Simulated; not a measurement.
# Ba2ZnP2: a trial structure relaxed, part 3 of 3

Aim: relax Ba2ZnP2 from this start, structure reported for this formula (Ibam, No. 72), and see where it ends.

DFT PBE, scalar-relativistic, plane waves, PAW.

## (4) Changed: xc_grid 1, preconditioner resta

Input file input.yaml:

```yaml
crystal:
  lattice:
    - [-3.4003883713, 6.6063575977, 3.2101313992]
    - [3.4003883713, -6.6063575977, 3.2101313992]
    - [3.4003883713, 6.6063575977, -3.2101313992]
  atoms:
    - { symbol: Ba, position: [0.3607467692, 0.1939841027, 0.5547308719] }
    - { symbol: Ba, position: [0.6392532308, 0.8060158973, 0.4452691281] }
    - { symbol: Ba, position: [0.1392532308, 0.6939841027, 0.8332373335] }
    - { symbol: Ba, position: [0.8607467692, 0.3060158973, 0.1667626665] }
    - { symbol: Zn, position: [0.25, 0.25, 0.0] }
    - { symbol: Zn, position: [0.75, 0.75, 0.0] }
    - { symbol: P, position: [0.1055697363, 0.1991883124, 0.3047580486] }
    - { symbol: P, position: [0.8944302637, 0.8008116876, 0.6952419514] }
    - { symbol: P, position: [0.3944302637, 0.6991883124, 0.0936185761] }
    - { symbol: P, position: [0.6055697363, 0.3008116876, 0.9063814239] }
basis:
  ecutwfc: 420
  xc_grid: 1
kpoints:
  mp_grid: { grid: [6, 6, 6] }
hamiltonian:
  xc: pbe
scf:
  occupations: { method: gaussian, width: 0.02 }
  mixing: { preconditioner: resta }
output:
  forces: true
  eigenvalues: true
  stress: true
```

Launch:

```bash
$ dft run input.yaml --threads 1 --pin off --max-ram 2560MiB --backend cpu --events-out ev --progress --plain --runs-dir out
```

What it wrote, shortened:

```text
Warning: RAYON_NUM_THREADS=1 ignored (pool sized by the plan → 1); use --threads N
[...]
Pseudopotentials: kind: paw
Pseudopotential: Ba, paw, valence charge 10, recommended cutoff 420 eV (normal), Ba.paw
Pseudopotential: Zn, paw, valence charge 12, recommended cutoff 420 eV (normal), Zn.paw
Pseudopotential: P, paw, valence charge 5, recommended cutoff 420 eV (normal), P.paw
Functional definition: PBE
[...]
Crystal: 10 atoms, lattice volume = 288.452 Å³
[...]
  atom   5  Zn     0.00000000     0.00000000     0.00000000
  atom   6  Zn    -0.00000000     0.00000000     0.00000000
  atom   7  P     -0.00396647     0.00090954     0.00000000
  atom   8  P      0.00396647    -0.00090954     0.00000000
[...]
--- Stress (GPa, compression-positive) ---
        0.003422       0.000000       0.000000
        0.000000       0.018280       0.000000
        0.000000       0.000000       0.010469
  P = ⅓ Tr σ = 0.0107 GPa (0.107 kbar)
--- Band table (eV; the first three rows and the last of 46) ---
[...]
```

Wall time 49 s (1 thread of Arm Neoverse V2, shared host); peak memory 0.82 GiB.

| run | ending | energy change | pressure (GPa) | gap (eV) | force (eV/Å) | cycles | time |
| --- | --- | --- | --- | --- | --- | --- | --- |
| step 3 | converged | 0 | 0.0 | 0.74 | 0.00 | - | 3.9 min |
| variant | converged | 0.0 meV/atom | 0.0 | 0.74 | 0.00 | 8 | 49 s |

Changing the numerical grids and mixing leaves the energy as it was (0.0 meV/atom).

## (5) Results

This closing draws on all 3 parts. Changes of volume or cell count from the first structure of part 1.

Formation energies count from the elements, computed with the same settings in runs not shown here.

```
                          quantity                                                                       value
               cell (conventional)  a = 6.801 Å, b = 13.213 Å, c = 6.420 Å, α = 90.00°, β = 90.00°, γ = 90.00°
                       space group                                                               Ibam (No. 72)
                            volume                                                               28.85 Å³/atom
                   gap on the mesh                                                                     0.74 eV
formation energy from the elements                                                              -0.940 eV/atom
```

**Reading.** The space group stayed Ibam, and from the first guess the volume went from 28.27 to 28.85 Å³/atom. With -0.94 eV/atom it lies under the elements, which doesn't yet make it stable against other compounds of them.

The gaps are Kohn-Sham values of a semilocal functional, not quasiparticle or optical gaps. Such gaps usually fall short of the measured ones.
